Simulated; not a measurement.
# Li5CrO3: constraining the magnetisation

Aim: map the free energy of Li5CrO3 against its total moment. A free run comes first, then runs with N↑ − N↓ held fixed. We look at Li5CrO3: a small unrelaxed supercell with one substitutional d or f atom, with 9 atoms per cell. One Li of COD entry 1514088 is replaced by Cr, with no charge compensation.

Program: an electronic-structure code. Level of theory: DFT PBE, PAW, plane waves, scalar-relativistic. These are calculated values, not measurements.

### Step 1. The starting structure

It takes space group P3m1 (No. 156, trigonal). Conventional cell: a = 3.624 Å, b = 3.624 Å, c = 7.970 Å, α = 90.00°, β = 90.00°, γ = 120.00°. O (site symmetry 3m) has 5 Li at 1.99 to 2.20 Å and 3 Cr at 2.20 Å in its first shell of neighbours. Cr (site symmetry 3m) is surrounded by 4 O at 1.99 to 2.20 Å. Li (site symmetry 3m) has 4 O at 1.99 to 2.20 Å in its first shell of neighbours. O (site symmetry 3m) has 8 Li at 1.99 to 2.20 Å in its first shell of neighbours. O (site symmetry 3m) has 7 Li at 1.99 to 2.20 Å and 1 Cr at 1.99 Å in its first shell of neighbours. Only part of the 9 independent sites is listed.

Structure file:

```
CELL_PARAMETERS angstrom
3.62400 0.00000 0.00000
-1.81200 3.13848 0.00000
0.00000 0.00000 7.97001
ATOMIC_POSITIONS crystal
O 0.00000 0.00000 0.00000
Cr 0.33333 0.66667 0.91667
Li 0.33333 0.66667 0.41667
O 0.66667 0.33333 0.33333
Li 0.00000 0.00000 0.25000
Li 0.00000 0.00000 0.75000
O 0.33333 0.66667 0.66667
Li 0.66667 0.33333 0.58333
Li 0.66667 0.33333 0.08333
```

Labels such as Li9 number the atoms in the order of the input file.

In a fixed run the two spins have Fermi levels of their own, and the moment is shared at the start among the d and f atoms with one sign. No search for lower states follows.

Site moments are integrals over atomic spheres and don't add up to the total.

### Step 2. Usual moment, free total moment

Input file input.yaml:

```yaml
crystal:
  lattice:
    - [3.6240017, 0.0, 0.0]
    - [-1.81200085, 3.13847754, 0.0]
    - [0.0, 0.0, 7.97001]
  atoms:
    - { symbol: O, position: [0.0, 0.0, 0.0] }
    - { symbol: Cr, position: [0.33333333, 0.66666667, 0.91666667], spin: 3.0 }
    - { symbol: Li, position: [0.33333333, 0.66666667, 0.41666667] }
    - { symbol: O, position: [0.66666667, 0.33333333, 0.33333333] }
    - { symbol: Li, position: [0.0, 0.0, 0.25] }
    - { symbol: Li, position: [0.0, 0.0, 0.75] }
    - { symbol: O, position: [0.33333333, 0.66666667, 0.66666667] }
    - { symbol: Li, position: [0.66666667, 0.33333333, 0.58333333] }
    - { symbol: Li, position: [0.66666667, 0.33333333, 0.08333333] }
magnetization:
  spin_polarized: true
hamiltonian:
  xc: pbe
  pseudopotentials: { kind: paw }
basis:
  ecutwfc: 420
kpoints:
  mp_grid: { grid: [4, 4, 2] }
scf:
  occupations: { method: fermi_dirac, width: 0.02 }
  lower_state_search: "off"
output:
  forces: true
  stress: true
  write_density: true
  write_potential: true
  elf: true
  volumetric_format: npy
```

Command:

```bash
$ dft run input.yaml --threads 4 --pin off --max-ram 9216MiB --backend cpu --events-out ev --progress --plain --runs-dir out
```

The program printed:

```text
Engine: dft, x86_64-unknown-linux-gnu
Pseudopotentials: kind: paw
Pseudopotential: O, paw, valence charge 6, recommended cutoff 420 eV (normal), O.paw
Pseudopotential: Cr, paw, valence charge 14, recommended cutoff 420 eV (normal), Cr.paw
Pseudopotential: Li, paw, valence charge 3, recommended cutoff 420 eV (normal), Li.paw
Functional definition: PBE
  parameter kappa = 0.804
  parameter beta = 0.06672455060314922
  exchange = pbe_x(kappa = kappa, mu = beta*pi^2/3)
  correlation = pbe_c(beta = beta)
Crystal: 9 atoms, lattice volume = 90.650 Å³
Basis set: ecut = 420 eV, 1743 PW (Γ), exchange–correlation on 50×50×108 points (8 copies of the dense FFT grid, shifted against one another)
Bands: 34, of which v1, the nominal top of the filled ones, is band 24 counted from 1 (23 counted from 0)
Symmetry: 6 space group operations
Space group: P3m1 (ITA 156), of the structure as read, at distance tolerance 4.5e-5 Å
Magnetic group: BNS 156.49 (UNI 1279), of the structure as read, at distance tolerance 4.5e-5 Å
k-points: 8 of 32 (time reversal used)
Non-local potential: O, projectors of the file, l = 0: 2, l = 1: 2, l = 2: 1
Non-local potential: Cr, projectors of the file, l = 0: 3, l = 1: 2, l = 2: 3, l = 3: 1
Non-local potential: Li, projectors of the file, l = 0: 3, l = 1: 2, l = 2: 1
PAW form: soft (Blöchl's): semilocal exchange-correlation on the pseudo side does not see the compensation charge
PAW one-centre angular grid: O, 110 points (default); XC on 64 Gauss nodes
PAW one-centre angular grid: Cr, 590 points (default); XC on 64 Gauss nodes
PAW one-centre angular grid: Li, 110 points (default); XC on 64 Gauss nodes
Initial density: superposition of atomic densities (chi_scale 0.1, normalization cell, long waves kept (reshape's long-wave potential 0.55 eV rms))
Starting moments: Σ|m| = 3 μB on 1 of 9 sites
Initial wavefunctions: pseudopotential atomic-orbital guess
Functional: x = pbe(κ = 0.804, μ = 0.2195149727645171), c = pbe(β = 0.06672455060314922)
SCF iter   1: F=—  HF=-6108.809601 eV  |F-HF|=—  |Δ(HF+E_count)|=         —  Δρ=9.22e-2 (↑9.22e-2 ↓3.69e-2)  dr2=9.36e0  dr2_m=1.82e0  M=4.380 μB ∫|m|=4.380 μB  β_m=0.30  ethr=3.10e-3  ⟨swp⟩=5.4  Hψ=2063  notcnv=0
preconditioner: auto → Kerker (q_TF=auto, 2.445 Å⁻¹)  [metal: Δε(μ)=0.013 eV  Ē_g=11.042 eV  σ=0.020 eV  W_gap=0.16  n_scr=24 (ndim 8)  ℏωp=21.0 eV  f_vac=0.000  D(μ)=7.26/eV (n_scr^D=80)]
spin=Collinear: Kerker preconditioning applied to the charge; magnetization (m = ρ↑ − ρ↓) channel mixes plain (no charge-response kernel on spin).
SCF iter   2: F=—  HF=-6107.656489 eV  |F-HF|=—  |Δ(HF+E_count)|=    1.15e0  Δρ=2.53e-2 (↑2.53e-2 ↓2.25e-2)  dr2=6.81e-1  dr2_m=3.16e-1  M=4.028 μB ∫|m|=4.036 μB  β_m=0.30  ethr=3.10e-3  ⟨swp⟩=2.4  Hψ=1178  notcnv=0  defer=65
Mixer restart at iter 2: flushing history
spin-set hold released at iteration 2 (the charge has settled, or the pull on large starting moments outlasts its swing): the magnetisation degrees of freedom join the quasi-Newton model from the next iteration; the mixer history was flushed
SCF iter   3: F=—  HF=-6107.743397 eV  |F-HF|=—  |Δ(HF+E_count)|=   8.69e-2  Δρ=2.11e-2 (↑2.11e-2 ↓1.80e-2)  dr2=4.84e-1  dr2_m=2.25e-1  M=4.133 μB ∫|m|=4.142 μB  β_m=0.55  ethr=1.45e-3  ⟨swp⟩=2.1  Hψ=695  notcnv=0  defer=63
SCF iter   4: F=—  HF=-6107.926329 eV  |F-HF|=—  |Δ(HF+E_count)|=   1.83e-1  Δρ=8.22e-3 (↑7.45e-3 ↓8.22e-3)  dr2=1.01e-1  dr2_m=3.68e-2  M=4.668 μB ∫|m|=4.680 μB  β_m=0.67  ethr=1.03e-3  ⟨swp⟩=2.3  Hψ=975  notcnv=0  defer=63
SCF iter   5: F=—  HF=-6107.962883 eV  |F-HF|=—  |Δ(HF+E_count)|=   3.66e-2  Δρ=3.46e-3 (↑3.46e-3 ↓2.45e-3)  dr2=5.87e-2  dr2_m=3.20e-3  M=4.826 μB ∫|m|=4.841 μB  β_m=0.83  ethr=2.15e-4  ⟨swp⟩=2.2  Hψ=829  notcnv=0  defer=60
SCF iter   6: F=—  HF=-6107.976131 eV  |F-HF|=—  |Δ(HF+E_count)|=   1.32e-2  Δρ=4.13e-3 (↑4.13e-3 ↓1.66e-3)  dr2=3.33e-2  dr2_m=3.76e-3  M=4.873 μB ∫|m|=4.889 μB  β_m=0.80  ethr=1.25e-4  ⟨swp⟩=2.3  Hψ=821  notcnv=0  defer=57
SCF iter   7: F=—  HF=-6107.974319 eV  |F-HF|=—  |Δ(HF+E_count)|=   1.81e-3  Δρ=2.32e-3 (↑2.32e-3 ↓1.05e-3)  dr2=2.40e-2  dr2_m=8.67e-4  M=4.876 μB ∫|m|=4.892 μB  β_m=0.72  ethr=7.07e-5  ⟨swp⟩=2.1  Hψ=810  notcnv=0  defer=57
SCF iter   8: F=—  HF=-6107.972456 eV  |F-HF|=—  |Δ(HF+E_count)|=   1.86e-3  Δρ=8.46e-4 (↑8.46e-4 ↓8.45e-4)  dr2=7.73e-3  dr2_m=3.39e-5  M=4.879 μB ∫|m|=4.895 μB  β_m=0.69  ethr=5.11e-5  ⟨swp⟩=2.1  Hψ=610  notcnv=0  defer=57
SCF iter   9: F=—  HF=-6107.970991 eV  |F-HF|=—  |Δ(HF+E_count)|=   1.47e-3  Δρ=5.00e-4 (↑5.00e-4 ↓3.70e-4)  dr2=2.78e-3  dr2_m=1.94e-5  M=4.888 μB ∫|m|=4.904 μB  β_m=0.65  ethr=1.64e-5  ⟨swp⟩=2.2  Hψ=836  notcnv=0  defer=57
SCF iter  10: F=—  HF=-6107.970247 eV  |F-HF|=—  |Δ(HF+E_count)|=   7.44e-4  Δρ=2.74e-4 (↑1.98e-4 ↓2.74e-4)  dr2=4.63e-4  dr2_m=1.18e-5  M=4.891 μB ∫|m|=4.907 μB  β_m=0.82  ethr=5.91e-6  ⟨swp⟩=2.1  Hψ=708  notcnv=0  defer=57
SCF iter  11: F=—  HF=-6107.970372 eV  |F-HF|=—  |Δ(HF+E_count)|=   1.25e-4  Δρ=3.04e-4 (↑3.04e-4 ↓1.79e-4)  dr2=9.69e-5  dr2_m=4.17e-5  M=4.883 μB ∫|m|=4.899 μB  β_m=0.84  ethr=9.85e-7  ⟨swp⟩=2.0  Hψ=770  notcnv=0  defer=58
SCF iter  12: F=—  HF=-6107.970158 eV  |F-HF|=—  |Δ(HF+E_count)|=   2.13e-4  Δρ=6.60e-5 (↑5.65e-5 ↓6.60e-5)  dr2=2.67e-5  dr2_m=8.58e-7  M=4.883 μB ∫|m|=4.899 μB  β_m=0.90  ethr=2.06e-7  ⟨swp⟩=2.1  Hψ=746  notcnv=0  defer=58
SCF iter  13: F=—  HF=-6107.970166 eV  |F-HF|=—  |Δ(HF+E_count)|=   7.22e-6  Δρ=2.87e-5 (↑2.67e-5 ↓2.87e-5)  dr2=6.43e-6  dr2_m=9.88e-8  M=4.882 μB ∫|m|=4.898 μB  β_m=0.95  ethr=5.69e-8  ⟨swp⟩=2.0  Hψ=661  notcnv=0  defer=58
SCF iter  14: F=—  HF=-6107.970166 eV  |F-HF|=—  |Δ(HF+E_count)|=   3.94e-7  Δρ=3.48e-5 (↑3.48e-5 ↓3.00e-5)  dr2=5.34e-6  dr2_m=5.01e-8  M=4.881 μB ∫|m|=4.898 μB  β_m=0.79  ethr=1.37e-8  ⟨swp⟩=2.0  Hψ=695  notcnv=0  defer=58
SCF iter  15: F=—  HF=-6107.970165 eV  |F-HF|=—  |Δ(HF+E_count)|=   8.37e-7  Δρ=8.71e-6 (↑7.78e-6 ↓8.71e-6)  dr2=8.68e-7  dr2_m=8.00e-9  M=4.881 μB ∫|m|=4.898 μB  β_m=0.90  ethr=1.14e-8  ⟨swp⟩=2.0  Hψ=632  notcnv=0  defer=58
SCF iter  16: F=—  HF=-6107.970165 eV  |F-HF|=—  |Δ(HF+E_count)|=   2.02e-7  Δρ=9.15e-6 (↑9.15e-6 ↓7.66e-6)  dr2=3.01e-7  dr2_m=5.84e-9  M=4.882 μB ∫|m|=4.898 μB  β_m=0.84  ethr=1.85e-9  ⟨swp⟩=2.1  Hψ=681  notcnv=0  defer=58
SCF iter  17: F=-6107.970165 eV  HF=-6107.970165 eV  |F-HF|=1.32e-8  |Δ(HF+E_count)|=   3.99e-8  Δρ=3.19e-6 (↑2.33e-6 ↓3.19e-6)  dr2=3.81e-8  dr2_m=1.26e-9  M=4.882 μB ∫|m|=4.898 μB  ethr=2.13e-10  ⟨swp⟩=10.8  Hψ=3335  notcnv=0
SCF 1 converged in 17 iterations: F = -6107.970165 eV  dr2 = 3.81e-8
SCF converged after 17 iterations
Magnetization: 4.8816 μB (25.9408 up, 21.0592 down)
Absolute magnetization: 4.8988 μB (∫|ρ↑−ρ↓|, with the PAW one-centre terms)
Spin contamination: 0.0189 ħ² per cell (⟨S²⟩ above its minimum at these occupations)
Per-site moments (μB) at R_I (Å): [(0.09878476760672292, 0.82190728125), (3.1742857024118334, 0.8219072812500002), (0.002954681259415351, 0.82190728125), (0.01804130655050214, 0.8219072812499999), (0.004579552680426434, 0.82190728125), (0.01966620017671461, 0.8219072812500002), (0.06413772091255779, 0.82190728125), (0.004088288111215397, 0.8219072812499999), (0.03424663956202589, 0.82190728125)]
Free energy (F): -6107.970165 eV
Harris-Foulkes:  -6107.970165 eV  (|F-HF|=1.32e-8)
Internal energy: -6107.968858 eV  (E = F + TS)
E sigma→0 (E₀):  -6107.969511 eV
Entropy (-TS):   -0.001307 eV (-0.145 meV/atom)
Fermi energy:    7.682044 eV
--- Per-component energies (eV) ---
  E_band       = -726.552082
  E_kinetic    = 982.021097
  E_local      = -4118.960195  (includes V_loc(G=0)·N_el)
  E_nonlocal   = 66.424185
  E_hartree    = 1647.776697
  E_xc         = -416.509049
  E_vxc        = -532.031313  (∫ρ·V_xc dr)
  E_paw        = -1780.776093  (= ΣΔE_a)
  E_vpaw       = -419.571812  (= ΣTr[D̂ρ^β])
  E_aug_tail   = 0.007611  (compensation charges beyond the density's cutoff)
  E_ewald      = -2487.953111
  E_smearing   = -0.001307  (= −TS)
  E_closure    = -0.000000  (closes the sum)
  Σ components = -6107.970165   (vs F -6107.970165, Δ=0.00e0)
--- Forces (eV/Å), atoms counted from 1 ---
  atom   1  O      0.00000000     0.00000000     0.28472067
  atom   2  Cr     0.00000000     0.00000000     0.55557795
  atom   3  Li     0.00000000    -0.00000000    -0.11356640
  atom   4  O      0.00000000    -0.00000000     0.24997270
  atom   5  Li     0.00000000     0.00000000    -0.04090732
  atom   6  Li    -0.00000000    -0.00000000    -0.31788830
  atom   7  O     -0.00000000     0.00000000    -1.26932584
  atom   8  Li     0.00000000     0.00000000    -0.09915063
  atom   9  Li     0.00000000    -0.00000000     0.75063348
  max |Σ_I F_I| component: 6.63e-5 eV/Å
--- Stress (GPa, compression-positive) ---
       -2.447718       0.000000      -0.000000
        0.000000      -2.447718       0.000000
       -0.000000      -0.000000       2.030804
  P = ⅓ Tr σ = -0.9549 GPa (-9.549 kbar)
--- Band table (eV; the first three rows and the last of 16) ---
  k-point 0 ↑: bands = ["-65.0833", "-39.7950", "-39.6179", "-39.4974", "-39.4505", "-39.3582", "-36.5348", "-36.5226", "-36.5226", "-12.3617", "-11.9035", "-11.0398", "0.9826", "1.2993", "1.4995", "1.4995", "2.6549", "2.6549", "3.2161", "3.6895", "3.6895", "5.9953", "6.1160", "6.1160", "7.2740", "7.7775", "7.7775", "9.2274", "9.9625", "13.4087", "13.7564", "13.7564", "14.1394", "14.2357"]
  k-point 1 ↑: bands = ["-65.0833", "-39.7950", "-39.6179", "-39.4974", "-39.4505", "-39.3582", "-36.5348", "-36.5226", "-36.5226", "-12.3608", "-11.9056", "-11.0385", "0.7965", "1.5002", "1.5002", "1.6381", "2.6496", "2.6496", "2.9680", "3.6987", "3.6987", "6.1108", "6.1108", "6.1579", "7.6349", "7.7726", "7.7726", "8.1746", "11.2994", "12.0611", "13.8914", "13.8914", "14.2081", "14.2081"]
  k-point 2 ↑: bands = ["-65.0827", "-39.7896", "-39.6164", "-39.4866", "-39.4515", "-39.3697", "-36.5360", "-36.5308", "-36.5252", "-12.2717", "-11.8725", "-11.0003", "0.7485", "1.2255", "1.5823", "1.6432", "2.0804", "2.3849", "2.9576", "3.2110", "3.4590", "5.7707", "6.1088", "6.8345", "7.2658", "7.5630", "7.7545", "9.3563", "10.4701", "12.2862", "13.7299", "13.8868", "14.1410", "14.5119"]
  k-point 7 ↓: bands = ["-61.1672", "-39.7636", "-39.6103", "-39.4466", "-39.4247", "-39.3768", "-32.7406", "-32.6568", "-32.6455", "-11.9819", "-11.7117", "-10.9286", "1.1962", "1.5644", "1.8187", "2.0434", "2.0879", "2.3496", "2.7750", "3.0356", "3.2386", "8.2253", "9.3105", "9.4610", "9.6344", "10.2804", "10.6226", "11.1535", "12.2887", "13.0150", "13.3131", "13.6321", "15.3089", "15.5298"]
```

Wall time 14 s (4 threads of Intel Xeon at 2.50GHz (Skylake/Cascade Lake), shared host); peak memory 0.41 GiB.

Site moments Cr2 3.17 μB, total 4.88 μB.

Density in a lattice plane of the grid's cell (edges 3.62 and 7.97 Å, at 0.667 of the third edge), which holds Cr and Li and O. It is the smooth density of the valence electrons, not physical close to the nuclei.

Ten even steps from '0' (0.04 e/Å³) to '9' (18.17 e/Å³):
```
0027610000
0039820000
0012200000
0000000000
0000000000
0013200000
0013310000
0001100000
0000000000
0000000000
0002100000
0003200000
0000000000
0000000000
0000000000
0000000000
0000000000
0000000000
0000000000
0001100000
```
Columns run along the first of these edges and rows up along the second, over one cell in 10 and 20 even steps from the bottom left corner. Atoms in the plane (fractional): Cr at (0.33, 0.92), Li at (0.33, 0.42), O at (0.33, 0.67).

Spin density (up less down) in a lattice plane of the grid's cell (edges 3.62 and 7.97 Å, at 0.667 of the third edge), which holds Cr and Li and O.

Ten even steps from '0' (-0.03 e/Å³) to '9' (4.67 e/Å³):
```
0037620000
0039820000
0012210000
0000000000
0000000000
0000000000
0000000000
0000000000
0000000000
0000000000
0000000000
0000000000
0000000000
0000000000
0000000000
0000000000
0000000000
0000000000
0000000000
0001100000
```
Columns run along the first of these edges and rows up along the second, over one cell in 10 and 20 even steps from the bottom left corner. Atoms in the plane (fractional): Cr at (0.33, 0.92), Li at (0.33, 0.42), O at (0.33, 0.67).

(Part 1 of 4 ends here.)
